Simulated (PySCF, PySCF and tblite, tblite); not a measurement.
# C5H11NO: conformers and averaged spectra, part 2 of 3

PySCF and tblite. Atoms count from 0. The steps go on from the part before.

## Step 7: Shieldings, conformer 2: wB97X-D/pcSseg-1 in chloroform

Job settings and geometry (Å):

```
{"job": {"xc": "wB97X-D", "basis": "pcSseg-1", "solvent": "chloroform", "kind": "nmr", "pop": false}, "charge": 0, "multiplicity": 1}
C      2.718046     0.189560    -0.613449
C      1.342758     0.409016    -0.017977
O      1.194694     0.698126     1.155390
N      0.309126     0.286682    -0.892159
C     -1.091684     0.503441    -0.543599
C     -1.347749     1.942871    -0.107802
C     -1.576709    -0.507852     0.490121
H      3.198996     1.168533    -0.761630
H      3.325438    -0.367364     0.112776
H      2.708124    -0.347593    -1.572532
H      0.524680     0.046852    -1.848808
H     -1.646471     0.326570    -1.480433
H     -2.420408     2.101357     0.081562
H     -1.026967     2.650637    -0.887414
H     -0.790090     2.161771     0.813443
H     -1.415579    -1.536835     0.135284
H     -2.651712    -0.373365     0.682537
H     -1.029289    -0.374178     1.433222
```

What it wrote:

```text
coarse grid: 14400 points
cycle   1  E = -326.8189323680  dE =  1.007e+00  |g| = 8.677e-01  |ddm| = 3.505e+00
cycle   2  E = -326.6975354094  dE =  1.214e-01  |g| = 1.240e+00  |ddm| = 1.522e+00
cycle   3  E = -326.9658413519  dE = -2.683e-01  |g| = 9.019e-02  |ddm| = 9.271e-01
cycle   4  E = -326.9672992113  dE = -1.458e-03  |g| = 4.345e-02  |ddm| = 8.068e-02
cycle   5  E = -326.9676688695  dE = -3.697e-04  |g| = 9.048e-03  |ddm| = 3.165e-02
cycle   6  E = -326.9676872860  dE = -1.842e-05  |g| = 3.075e-03  |ddm| = 8.903e-03
cycle   7  E = -326.9676900404  dE = -2.754e-06  |g| = 5.958e-04  |ddm| = 4.149e-03
final grid: 137336 points
cycle   8  E = -327.0222406430  dE = -1.927e-04  |g| = 5.727e-03  |ddm| = 4.329e-02
cycle   9  E = -327.0222437754  dE = -3.132e-06  |g| = 5.532e-03  |ddm| = 9.935e-03
cycle  10  E = -327.0222497233  dE = -5.948e-06  |g| = 9.312e-04  |ddm| = 3.624e-03
cycle  11  E = -327.0222498764  dE = -1.531e-07  |g| = 5.973e-04  |ddm| = 1.109e-03
cycle  12  E = -327.0222499452  dE = -6.880e-08  |g| = 1.180e-04  |ddm| = 6.327e-04
cycle  13  E = -327.0222499489  dE = -3.715e-09  |g| = 4.373e-05  |ddm| = 1.304e-04
cycle  14  E = -327.0222499497  dE = -8.220e-10  |g| = 9.958e-06  |ddm| = 9.077e-05
converged SCF energy = -327.0222499497

GIAO shielding tensors (ppm)
atom      isotropic    diamagn.    paramagn.     s11        s22        s33       span
  0 C      158.941     249.079     -90.138    134.002    151.851    190.970     56.968
  1 C        9.459     247.978    -238.519    -71.933      9.125     91.186    163.120
  2 O      -62.520     407.126    -469.646   -366.504   -162.993    341.936    708.440
  3 N      119.352     333.044    -213.692     12.136    148.472    197.450    185.314
  4 C      137.705     242.700    -104.995    114.115    137.158    161.842     47.728
  5 C      163.651     247.793     -84.142    139.748    165.316    185.889     46.141
  6 C      163.302     249.362     -86.060    139.524    164.680    185.702     46.179
  7 H       29.177      26.912       2.266     26.357     27.111     34.063      7.705
  8 H       29.576      27.910       1.666     26.119     27.833     34.776      8.657
  9 H       29.845      29.538       0.307     25.680     29.533     34.322      8.642
 10 H       25.968      36.322     -10.354     20.392     27.273     30.239      9.847
 11 H       28.543      31.518      -2.975     25.293     27.050     33.286      7.993
 12 H       30.523      29.090       1.433     26.136     28.317     37.116     10.980
 13 H       30.337      29.623       0.715     26.359     28.084     36.569     10.210
 14 H       28.984      30.738      -1.754     24.371     29.802     32.780      8.409
 15 H       30.310      31.564      -1.254     26.378     28.039     36.513     10.135
 16 H       30.519      30.369       0.150     26.156     28.295     37.106     10.950
 17 H       28.956      32.062      -3.105     24.293     29.775     32.802      8.509
```

Run time: 23 s. Hardware: 1 thread of Arm Neoverse V2, shared host; peak memory 1.1 GiB.

In short: HOMO -9.17 eV, LUMO 2.68 eV; dipole 4.62 D.

## Step 8: Single-point energy, conformer 2: PBE0/def2-TZVP in chloroform

Changed since step 7:

```diff
@@ -1,2 +1,2 @@
-{"job": {"xc": "wB97X-D", "basis": "pcSseg-1", "solvent": "chloroform", "kind": "nmr", "pop": false}, "charge": 0, "multiplicity": 1}
+{"job": {"xc": "PBE0", "basis": "def2-TZVP", "solvent": "chloroform", "kind": "sp"}, "charge": 0, "multiplicity": 1}
 C      2.718046     0.189560    -0.613449
```

What it wrote:

```text
coarse grid: 14400 points
cycle   1  E = -326.7674105185  dE =  7.675e-01  |g| = 8.685e-01  |ddm| = 2.984e+00
cycle   2  E = -326.4128845445  dE =  3.545e-01  |g| = 1.613e+00  |ddm| = 2.682e+00
cycle   3  E = -326.9078372512  dE = -4.950e-01  |g| = 2.137e-01  |ddm| = 2.181e+00
cycle   4  E = -326.9171393462  dE = -9.302e-03  |g| = 6.206e-02  |ddm| = 1.851e-01
cycle   5  E = -326.9178513871  dE = -7.120e-04  |g| = 2.139e-02  |ddm| = 5.357e-02
cycle   6  E = -326.9179467876  dE = -9.540e-05  |g| = 4.138e-03  |ddm| = 1.423e-02
cycle   7  E = -326.9179501840  dE = -3.396e-06  |g| = 7.319e-04  |ddm| = 3.212e-03
final grid: 137336 points
cycle   8  E = -326.9024984315  dE = -8.261e-05  |g| = 1.132e-02  |ddm| = 1.126e-01
cycle   9  E = -326.9024558278  dE =  4.260e-05  |g| = 1.871e-02  |ddm| = 2.472e-02
cycle  10  E = -326.9025240948  dE = -6.827e-05  |g| = 2.678e-03  |ddm| = 1.465e-02
cycle  11  E = -326.9025254970  dE = -1.402e-06  |g| = 2.725e-04  |ddm| = 2.216e-03
cycle  12  E = -326.9025255127  dE = -1.565e-08  |g| = 1.061e-04  |ddm| = 5.541e-04
cycle  13  E = -326.9025255150  dE = -2.336e-09  |g| = 2.693e-05  |ddm| = 9.846e-05
cycle  14  E = -326.9025255151  dE = -1.497e-10  |g| = 4.755e-06  |ddm| = 2.604e-05
converged SCF energy = -326.9025255151
```

Run time: 19 s. Hardware: 1 thread of Arm Neoverse V2, shared host; peak memory 1.2 GiB.

Key values: HOMO -7.24 eV, LUMO 0.79 eV; dipole 4.67 D.

## Step 9: Couplings, conformer 1: B3LYP/pcSseg-1+pcJ-1

Job settings and geometry (Å):

```
{"job": {"xc": "B3LYP", "basis": {"default": "pcSseg-1", "H": "pcJ-1"}, "nuclei": ["H", "F", "P", "Si", "B"], "kind": "j"}, "charge": 0, "multiplicity": 1}
C      2.828689     0.265035    -0.188221
C      1.443811     0.153894    -0.789608
O      1.206315     0.446501    -1.945326
N      0.491749    -0.318954     0.063803
C     -0.892205    -0.501515    -0.325026
C     -1.790279     0.545642     0.323485
C     -1.351472    -1.922852    -0.029114
H      3.240905    -0.737683     0.006660
H      3.480105     0.785330    -0.900027
H      2.811519     0.815087     0.765208
H      0.750549    -0.522035     1.020882
H     -0.891516    -0.339276    -1.413904
H     -1.780011     0.452003     1.422554
H     -2.832711     0.432488    -0.011479
H     -1.453583     1.559387     0.062292
H     -2.385278    -2.079599    -0.372499
H     -1.328830    -2.131868     1.054597
H     -0.705619    -2.656512    -0.533005
```

What it wrote:

```text
coarse grid: 14400 points
cycle   1  E = -326.8998301896  dE =  7.504e-01  |g| = 9.463e-01  |ddm| = 3.164e+00
cycle   2  E = -326.2502064653  dE =  6.496e-01  |g| = 2.011e+00  |ddm| = 3.071e+00
cycle   3  E = -327.0621909015  dE = -8.120e-01  |g| = 3.079e-01  |ddm| = 2.530e+00
cycle   4  E = -327.0820119271  dE = -1.982e-02  |g| = 9.763e-02  |ddm| = 2.909e-01
cycle   5  E = -327.0837890427  dE = -1.777e-03  |g| = 3.472e-02  |ddm| = 7.916e-02
cycle   6  E = -327.0840443971  dE = -2.554e-04  |g| = 6.886e-03  |ddm| = 2.640e-02
cycle   7  E = -327.0840539996  dE = -9.602e-06  |g| = 1.525e-03  |ddm| = 5.162e-03
final grid: 137336 points
cycle   8  E = -327.1487851529  dE = -4.554e-05  |g| = 8.165e-03  |ddm| = 2.645e-02
cycle   9  E = -327.1487566975  dE =  2.846e-05  |g| = 1.434e-02  |ddm| = 1.610e-02
cycle  10  E = -327.1487987938  dE = -4.210e-05  |g| = 2.780e-03  |ddm| = 1.209e-02
cycle  11  E = -327.1488003163  dE = -1.523e-06  |g| = 1.774e-04  |ddm| = 2.118e-03
cycle  12  E = -327.1488003211  dE = -4.791e-09  |g| = 1.218e-04  |ddm| = 3.009e-04
cycle  13  E = -327.1488003246  dE = -3.496e-09  |g| = 2.274e-05  |ddm| = 1.136e-04
cycle  14  E = -327.1488003247  dE = -9.913e-11  |g| = 9.048e-06  |ddm| = 2.286e-05
converged SCF energy = -327.1488003247

Indirect spin-spin couplings (Hz)
  i      j    bonds     total        FC       PSO       DSO        SD
  7 H    8 H    2    -15.306   -15.180     2.407    -2.533         -
  7 H    9 H    2    -17.341   -17.287     2.357    -2.411         -
  7 H   10 H    4     -0.392    -0.453    -0.665     0.726         -
  7 H   12 H    6     -0.163    -0.063     0.505    -0.605         -
  7 H   14 H    6     -0.170    -0.031     0.689    -0.828         -
  8 H    9 H    2    -13.382   -13.238     2.432    -2.577         -
  8 H   10 H    4      0.278     0.552     1.453    -1.726         -
  8 H   11 H    5     -0.312    -0.118     0.857    -1.051         -
 10 H   11 H    3     11.938    12.313     3.070    -3.445         -
 10 H   13 H    4     -0.651    -0.401     1.465    -1.715         -
 10 H   14 H    4     -0.326    -0.153     0.645    -0.818         -
 10 H   15 H    4     -0.638    -0.398     1.439    -1.679         -
 10 H   17 H    4     -0.251    -0.146     0.263    -0.369         -
 11 H   12 H    3     14.408    14.785     2.234    -2.611         -
 11 H   13 H    3      3.190     3.235     0.164    -0.208         -
 11 H   14 H    3      4.457     4.459    -0.047     0.045         -
 11 H   15 H    3      3.595     3.644     0.173    -0.222         -
 11 H   16 H    3     14.930    15.309     2.239    -2.618         -
 11 H   17 H    3      4.287     4.302     0.020    -0.035         -
 12 H   13 H    2    -14.192   -14.110     2.252    -2.334         -
 12 H   14 H    2    -13.246   -13.157     2.227    -2.316         -
 12 H   15 H    4     -0.359    -0.229     0.444    -0.574         -
 12 H   16 H    4     -0.162    -0.310    -0.982     1.130         -
 12 H   17 H    4     -0.558    -0.328     1.320    -1.550         -
 13 H   14 H    2    -14.192   -14.074     2.296    -2.414         -
 13 H   15 H    4      0.419     0.271    -1.065     1.213         -
 13 H   16 H    4     -0.365    -0.234     0.431    -0.561         -
 14 H   16 H    4     -0.547    -0.315     1.312    -1.544         -
 14 H   17 H    4      3.336     3.569     1.532    -1.765         -
 15 H   16 H    2    -14.590   -14.509     2.235    -2.316         -
 15 H   17 H    2    -14.200   -14.070     2.319    -2.449         -
 16 H   17 H    2    -13.080   -12.986     2.244    -2.338         -
```

It took 30 s on 1 thread of Arm Neoverse V2, shared host; peak memory 1.1 GiB.

In short: HOMO -6.90 eV, LUMO 0.62 eV; dipole 3.63 D.

## Step 10: Couplings, conformer 2: B3LYP/pcSseg-1+pcJ-1

Job settings and geometry (Å):

```
{"job": {"xc": "B3LYP", "basis": {"default": "pcSseg-1", "H": "pcJ-1"}, "nuclei": ["H", "F", "P", "Si", "B"], "kind": "j"}, "charge": 0, "multiplicity": 1}
C      2.718046     0.189560    -0.613449
C      1.342758     0.409016    -0.017977
O      1.194694     0.698126     1.155390
N      0.309126     0.286682    -0.892159
C     -1.091684     0.503441    -0.543599
C     -1.347749     1.942871    -0.107802
C     -1.576709    -0.507852     0.490121
H      3.198996     1.168533    -0.761630
H      3.325438    -0.367364     0.112776
H      2.708124    -0.347593    -1.572532
H      0.524680     0.046852    -1.848808
H     -1.646471     0.326570    -1.480433
H     -2.420408     2.101357     0.081562
H     -1.026967     2.650637    -0.887414
H     -0.790090     2.161771     0.813443
H     -1.415579    -1.536835     0.135284
H     -2.651712    -0.373365     0.682537
H     -1.029289    -0.374178     1.433222
```

What it wrote:

```text
coarse grid: 14400 points
cycle   1  E = -326.8955186819  dE =  7.509e-01  |g| = 9.526e-01  |ddm| = 3.168e+00
cycle   2  E = -326.1975257030  dE =  6.980e-01  |g| = 2.063e+00  |ddm| = 3.095e+00
cycle   3  E = -327.0596562629  dE = -8.621e-01  |g| = 3.107e-01  |ddm| = 2.592e+00
cycle   4  E = -327.0796113251  dE = -1.996e-02  |g| = 1.060e-01  |ddm| = 3.060e-01
cycle   5  E = -327.0817424881  dE = -2.131e-03  |g| = 3.411e-02  |ddm| = 8.326e-02
cycle   6  E = -327.0819792956  dE = -2.368e-04  |g| = 8.320e-03  |ddm| = 2.602e-02
cycle   7  E = -327.0819942019  dE = -1.491e-05  |g| = 1.457e-03  |ddm| = 7.329e-03
cycle   8  E = -327.0819946037  dE = -4.018e-07  |g| = 4.497e-04  |ddm| = 1.760e-03
final grid: 137336 points
cycle   9  E = -327.1464750034  dE = -4.960e-05  |g| = 6.706e-03  |ddm| = 2.975e-02
cycle  10  E = -327.1464621894  dE =  1.281e-05  |g| = 1.021e-02  |ddm| = 1.252e-02
cycle  11  E = -327.1464845417  dE = -2.235e-05  |g| = 2.503e-03  |ddm| = 8.789e-03
cycle  12  E = -327.1464857222  dE = -1.181e-06  |g| = 1.897e-04  |ddm| = 2.032e-03
cycle  13  E = -327.1464857276  dE = -5.410e-09  |g| = 1.124e-04  |ddm| = 2.682e-04
cycle  14  E = -327.1464857304  dE = -2.775e-09  |g| = 2.669e-05  |ddm| = 9.848e-05
cycle  15  E = -327.1464857306  dE = -1.356e-10  |g| = 8.067e-06  |ddm| = 2.181e-05
converged SCF energy = -327.1464857306

Indirect spin-spin couplings (Hz)
  i      j    bonds     total        FC       PSO       DSO        SD
  7 H    8 H    2    -18.915   -18.844     2.317    -2.388         -
  7 H    9 H    2    -14.730   -14.643     2.394    -2.481         -
  7 H   10 H    4     -0.663    -0.540     0.394    -0.517         -
  7 H   11 H    5     -0.155     0.003     0.858    -1.016         -
  7 H   12 H    6      0.160     0.301     0.735    -0.876         -
  7 H   15 H    6     -0.202    -0.039     0.808    -0.971         -
  7 H   17 H    6     -0.188    -0.025     0.752    -0.915         -
  8 H    9 H    2    -12.321   -12.187     2.421    -2.555         -
  8 H   11 H    5     -0.253    -0.060     1.063    -1.257         -
  8 H   12 H    6     -0.199    -0.026     0.917    -1.090         -
  8 H   13 H    6     -0.161    -0.003     0.768    -0.925         -
  8 H   14 H    6     -0.161    -0.018     0.637    -0.780         -
  8 H   16 H    6      0.156     0.312     0.807    -0.962         -
  9 H   10 H    4      0.208    -0.128    -2.111     2.447         -
  9 H   11 H    5     -0.185    -0.108     0.460    -0.537         -
  9 H   14 H    6     -0.197    -0.030     0.755    -0.922         -
  9 H   16 H    6     -0.161    -0.010     0.813    -0.964         -
  9 H   17 H    6     -0.187    -0.041     0.597    -0.742         -
 10 H   11 H    3      8.162     8.008    -0.584     0.738         -
 10 H   13 H    4     -0.289    -0.185     0.309    -0.413         -
 10 H   14 H    4     -0.656    -0.347     1.670    -1.979         -
 10 H   15 H    4     -0.295    -0.185     0.356    -0.466         -
 10 H   16 H    4      0.156     0.415     1.564    -1.822         -
 10 H   17 H    4     -0.673    -0.362     1.691    -2.002         -
 11 H   12 H    3      3.478     3.549     0.179    -0.250         -
 11 H   13 H    3      4.358     4.410     0.120    -0.173         -
 11 H   14 H    3     14.753    15.156     2.234    -2.637         -
 11 H   15 H    3      4.329     4.382     0.124    -0.176         -
 11 H   16 H    3      3.564     3.635     0.175    -0.245         -
 11 H   17 H    3     14.817    15.220     2.235    -2.639         -
 12 H   13 H    2    -13.838   -13.742     2.293    -2.390         -
 12 H   14 H    2    -14.099   -14.018     2.191    -2.271         -
 12 H   15 H    4      0.197     0.416     1.247    -1.466         -
 12 H   16 H    4      0.419     0.248    -1.118     1.289         -
 12 H   17 H    4     -0.348    -0.237     0.341    -0.452         -
 13 H   14 H    2    -13.684   -13.610     2.099    -2.173         -
 13 H   15 H    4      3.313     3.549     1.524    -1.760         -
 13 H   16 H    4      0.189     0.408     1.244    -1.463         -
 13 H   17 H    4     -0.569    -0.335     1.286    -1.521         -
 14 H   15 H    4     -0.571    -0.336     1.286    -1.520         -
 14 H   16 H    4     -0.348    -0.236     0.347    -0.460         -
 14 H   17 H    4     -0.154    -0.330    -1.265     1.441         -
 15 H   16 H    2    -13.818   -13.719     2.298    -2.396         -
 15 H   17 H    2    -13.749   -13.675     2.102    -2.176         -
 16 H   17 H    2    -14.087   -14.007     2.195    -2.276         -
```

It took 32 s on 1 thread of Arm Neoverse V2, shared host; peak memory 1 GiB.

This run: HOMO -6.82 eV, LUMO 0.53 eV; dipole 3.64 D.

## Step 11: Boltzmann average: properties at wB97X-D/pcSseg-1 in chloroform

Job settings and geometry (Å):

```
{"job": {"study": "conf", "smiles": "CC(=O)NC(C)C", "search": {"seed": 1536, "n_embed": 90, "ff_keep": 18, "window": 3.0, "nmax": 8, "temps": [220, 260, 298.15, 340, 380], "t_ref": 298.15, "order": 0.0005, "geom": true}, "level": {"nmr": {"xc": "wB97X-D", "basis": "pcSseg-1", "solvent": "chloroform"}, "sp": {"xc": "PBE0", "basis": "def2-TZVP", "solvent": "chloroform"}, "j": {"xc": "B3LYP", "basis": {"default": "pcSseg-1", "H": "pcJ-1"}, "nuclei": ["H", "F", "P", "Si", "B"], "top": 4}}, "kind": "conf"}, "charge": 0, "multiplicity": 1}
C      2.828689     0.265035    -0.188221
C      1.443811     0.153894    -0.789608
O      1.206315     0.446501    -1.945326
N      0.491749    -0.318954     0.063803
C     -0.892205    -0.501515    -0.325026
C     -1.790279     0.545642     0.323485
C     -1.351472    -1.922852    -0.029114
H      3.240905    -0.737683     0.006660
H      3.480105     0.785330    -0.900027
H      2.811519     0.815087     0.765208
H      0.750549    -0.522035     1.020882
H     -0.891516    -0.339276    -1.413904
H     -1.780011     0.452003     1.422554
H     -2.832711     0.432488    -0.011479
H     -1.453583     1.559387     0.062292
H     -2.385278    -2.079599    -0.372499
H     -1.328830    -2.131868     1.054597
H     -0.705619    -2.656512    -0.533005
```

What it wrote:

```text
conformer  sym    E(xTB)   E(DFT)   G(298.15 K)  weight  dipole/D
    1     C1      0.000    0.000    0.000   0.9718    4.620
    2     C1      2.348    1.759    2.098   0.0282    4.665

mean shielding (ppm) by class
class atoms           220 K      260 K   298.15 K      340 K      380 K
  0 C  0            159.536    159.531    159.524    159.516    159.508
  1 C  1             12.127     12.104     12.076      12.04     12.003
  2 O  2            -52.934    -53.017    -53.118    -53.247    -53.382
  3 N  3            112.036    112.099    112.176    112.275    112.378
  4 C  4            145.731    145.662    145.577    145.469    145.356
  5 C  5,6          160.122    160.151    160.186    160.231    160.278
  6 H  7,8,9         29.448     29.449     29.449     29.451     29.452
  7 H  10            26.774     26.767     26.759     26.748     26.736
  8 H  11            27.308     27.319     27.332     27.348     27.366
  9 H  12,13,14      30.297     30.294      30.29     30.285      30.28
```

The search (ETKDG and KDG, MMFF94s, GFN2-xTB) embedded 90 structures, kept 2 distinct ones after the force field and 2 after xTB; 2 were carried on (window 3.0 kcal/mol at the search's own energies). Energies: PBE0/def2-TZVP in chloroform with D3(BJ).

The conformers at 298 K:

```csv
no.,group,mirror pair,ΔE xTB,ΔE DFT,ΔG,weight (%),μ (D),O2–C1–N3–C4 (°),C1–N3–C4–C5 (°),"A, B, C (GHz)"
1,C1,no,0.00,0.00,0.00,97.2,4.62,-1,-108,"4.66, 1.49, 1.44"
2,C1,no,2.35,1.76,2.10,2.8,4.67,1,63,"4.54, 1.67, 1.67"
```

Energies in kcal/mol. ΔG holds xTB vibrations and rotation, symmetry numbers and mirror pairs.

Weights (%) by temperature:

```csv
no.,220 K,260 K,298 K,340 K,380 K
1,99.1,98.2,97.2,95.8,94.5
2,0.9,1.8,2.8,4.2,5.5
```

Other ways of weighting, at the same temperature:

```csv
scheme,1,2,mean μ (D)
DFT free energy,97,3,4.62
"DFT energy, symmetry counted",95,5,4.62
DFT energy alone,95,5,4.62
"xTB energy, symmetry counted",98,2,4.62
xTB free energy,99,1,4.62
lowest conformer only,100,0,4.62
equal weights,50,50,4.64
conformers found from three starts alone,100,0,4.62
```

Shifts against references run at the same level (¹³C TMS 185.3, ¹⁷O H2O 339.6, ¹H TMS 31.36, ¹⁵N NH3 266.2 ppm of shielding), by class of atoms, at 298 K:

```csv
atoms,environment,no. 1,no. 2,average,measured
C1,amide carbonyl carbon,173.1,175.8,173.2,–
C4,sp3 CH bonded to N,39.5,47.6,39.7,40.5
C0,methyl carbon α to a carbonyl,25.7,26.3,25.8,–
"C5, C6",methyl carbon,25.2,21.8,25.1,22.3
H10,hydrogen on an amide-type nitrogen,4.58,5.39,4.60,–
H11,hydrogen on an sp3 CH bonded to N,4.06,2.82,4.03,4.01
"H7, H8, H9",hydrogen on a methyl carbon α to a carbonyl,1.91,1.83,1.91,–
"H12, H13, H14 and 3 more",hydrogen on a methyl carbon,1.06,1.42,1.07,1.13
O2,amide-type carbonyl oxygen,392.5,402.1,392.7,–
N3,amide-type nitrogen,154.2,146.8,154.0,–
```

Measured: solution, not stated per compound (mostly CDCl3 or CCl4); Pretsch, Buehlmann, Badertscher, Structure Determination of Organic Compounds, 4th ed. (2009).

Couplings (Hz, B3LYP/pcSseg-1+pcJ-1; one pair named for each class, the eight largest averages at most for each number of bonds), from conformers that hold 100 % of the weight:

```csv
pair,bonds,no. 1,no. 2,average
H7–H8,2,-15.3,-15.3,-15.3
H12–H13,2,-13.9,-13.9,-13.9
H10–H11,3,11.9,8.2,11.8
H11–H12,3,7.5,7.5,7.5
```

Effective distances for nuclear Overhauser effects, ⟨r⁻⁶⟩^(−1/6) as a mean over all pairs of two classes, so longer than the nearest pair where a class holds remote atoms (Å): H11···H12 2.61; H7···H10 2.71; H10···H11 2.89; H10···H12 3.00.

[end of part 2 of 3]
